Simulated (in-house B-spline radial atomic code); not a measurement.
**Pu⁹⁺: binding energies from hole states**

How much more does a second hole in Pu⁹⁺ cost because of the first?

Method: Dirac-Hartree-Fock, average of configuration, Fermi nucleus, basis-set limit. Code: in-house B-spline radial atomic code version 1.

### 1 Starting point

| Property | Result |
| --- | --- |
| element | plutonium (Z = 94) |
| charge | +9 |
| electrons | 85 |
| configuration | [Xe] 4f14 5d10 5f3 6s2 6p2 |
| Hamiltonian | Dirac-Coulomb |
| nucleus | Fermi, rms radius 5.895 fm |

Outer shells as boxes (Hund's rule):

[Xe] 4f14 5d10 5f3 6s2 6p2
```
[Xe] core
4f [↑↓][↑↓][↑↓][↑↓][↑↓][↑↓][↑↓]
5d [↑↓][↑↓][↑↓][↑↓][↑↓]
5f [↑ ][↑ ][↑ ][  ][  ][  ][  ]
6s [↑↓]
6p [↑ ][↑ ][  ]
```

The boxes draw the filling by Hund's rule, which heavy ions in jj coupling don't follow; these runs average over all states of the configuration.

The run's settings:

```ini
Z = 94
electrons = 85.0
configuration = [Xe] 4f14 5d10 5f3 6s2 6p2
hamiltonian = dirac
method = hf
spin_polarised = False
nucleus = fermi
rms_radius = 5.8948
mass_number = 244
atomic_mass = 244.064204401
speed_of_light = 137.035999084
```

From the earlier run of the reference: total energy -29636.648491 hartree. Levels, eight at most:

```csv
orbital,occupation,energy (eV),<r> (bohr)
5p3/2,4,-362.61,0.7397
5d3/2,4,-253.44,0.8133
5d5/2,6,-243.42,0.8389
6s1/2,2,-170.71,1.316
6p1/2,0.666667,-148.26,1.410
6p3/2,1.33333,-133.33,1.550
5f5/2,1.28571,-129.85,1.077
5f7/2,1.71429,-128.59,1.092
```

Single holes known from earlier runs (ΔSCF): 1s 122716.4 eV, 2p1/2 22518.7 eV, 4s 1712.19 eV, 4f5/2 577.51 eV, 6s 170.14 eV.

### 2 The 4f5/2 and 6s holes

In configurations, a minus sign after the shell means j = l − 1/2 and a plus sign j = l + 1/2; the count of electrons follows.

The run's settings:

```ini
Z = 94
electrons = 83.0
configuration = 1s2 2s2 2p6 3s2 3p6 3d10 4s2 4p6 4d10 4f-5 4f+8 5s2 5p6 5d10 5f3 6s1 6p2
hamiltonian = dirac
method = hf
spin_polarised = False
nucleus = fermi
rms_radius = 5.8948
mass_number = 244
atomic_mass = 244.064204401
speed_of_light = 137.035999084
```

### 3 The 2p1/2 and 4s holes

The run's settings:

```ini
Z = 94
electrons = 83.0
configuration = 1s2 2s2 2p-1 2p+4 3s2 3p6 3d10 4s1 4p6 4d10 4f14 5s2 5p6 5d10 5f3 6s2 6p2
hamiltonian = dirac
method = hf
spin_polarised = False
nucleus = fermi
rms_radius = 5.8948
mass_number = 244
atomic_mass = 244.064204401
speed_of_light = 137.035999084
```

### 4 The 1s and 1s holes

The run's settings:

```ini
Z = 94
electrons = 83.0
configuration = 2s2 2p6 3s2 3p6 3d10 4s2 4p6 4d10 4f14 5s2 5p6 5d10 5f3 6s2 6p2
hamiltonian = dirac
method = hf
spin_polarised = False
nucleus = fermi
rms_radius = 5.8948
mass_number = 244
atomic_mass = 244.064204401
speed_of_light = 137.035999084
```

Before running: What does each hole state cost in eV, and how does that compare with the orbital energies or single holes?

**Answer**, as computed:

| two holes | ΔSCF (eV) | less the two single holes (eV) |
| --- | --- | --- |
| 4f5/2 and 6s | 768.09 | 20.45 |
| 2p1/2 and 4s | 24297.9 | 67.02 |
| 1s and 1s | 247214.7 | 1781.99 |

**Reading.** Two holes cost more than the sum of each, because the second electron leaves a more charged ion. The excess runs from 20.4 eV (4f5/2 and 6s) to 1782.0 eV (1s and 1s); it tends to be largest where both holes are compact. Two partly filled shells share a symmetry and can mix in the average, which may lower the energy, in these hole states: 4f5/2 and 6s; 2p1/2 and 4s; 2p1/2; 4f5/2. Values are for the free ion, measured from the vacuum level.

Run times: 9 timed runs behind this needed 1 to 1.3 s of wall time each (median 1.1 s), on one thread (processor not recorded).
